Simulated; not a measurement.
The system is Cu3O2.

```
Cu O
1.0
    -2.02298    2.02298    3.67362
     2.02298   -2.02298    3.67362
     2.02298    2.02298   -3.67362
Cu O
3 2
Direct
  0.00000 0.00000 0.00000
  0.75000 0.25000 0.50000
  0.25000 0.75000 0.50000
  0.50000 0.00000 0.50000
  0.00000 0.50000 0.50000
```

The cell comes from a database or a generator and needn't be the stable form of this composition.

Base run:

| Property | Result |
| --- | --- |
| Program | unnamed code |
| Functional | r2SCAN |
| Potentials or basis | built-in PAW |
| Cutoff | 500 eV (not typed: the program's choice for these potentials) |
| k mesh | 9 × 9 × 9 |
| Occupations | fermi-dirac, width 0.05 eV |
| Spin | no spin polarisation |

Its results: band gap on the k mesh none (metal or under the smearing width); pressure -4.6 GPa.

**Question.** After a change of settings the same cell gave: band gap on the k mesh none (metal or under the smearing width); pressure -6.2 GPa. Which change was it?
A. functional from r2SCAN to PBE; cutoff from 500 eV (not typed: the program's choice for these potentials) to 420 eV (not typed: the program's choice for these potentials)
B. functional from r2SCAN to LDA; cutoff from 500 eV (not typed: the program's choice for these potentials) to 420 eV (not typed: the program's choice for these potentials)
C. functional from r2SCAN to PBEsol; cutoff from 500 eV (not typed: the program's choice for these potentials) to 420 eV (not typed: the program's choice for these potentials)
D. functional from r2SCAN to RPBE; cutoff from 500 eV (not typed: the program's choice for these potentials) to 420 eV (not typed: the program's choice for these potentials)

**Answer.** C.

Caveats: an odd number of electrons without spin polarisation forces a metal; a magnetic or distorted state may lie lower; the run has no spin polarisation; semilocal functionals often make such compounds metallic where correlation or magnetic order opens a gap, which also shifts bond lengths; the PAW data sets come from PBE, with cores solved anew for the run's functional, which leaves a small shift of forces and pressure; the density of states is complete only up to the lowest level of the last band computed.

Run times: 7 timed runs behind this (inputs of 5 atoms) took 22 to 50 s of wall time each (median 23 s), on 2 threads of Arm Neoverse V1. Launch command: `dft run input.yaml --threads 2 --pin off --max-ram 5632MiB --backend cpu --events-out ev --progress --plain --runs-dir out`. The hosts were shared, so the times are rough. The program was a development build.
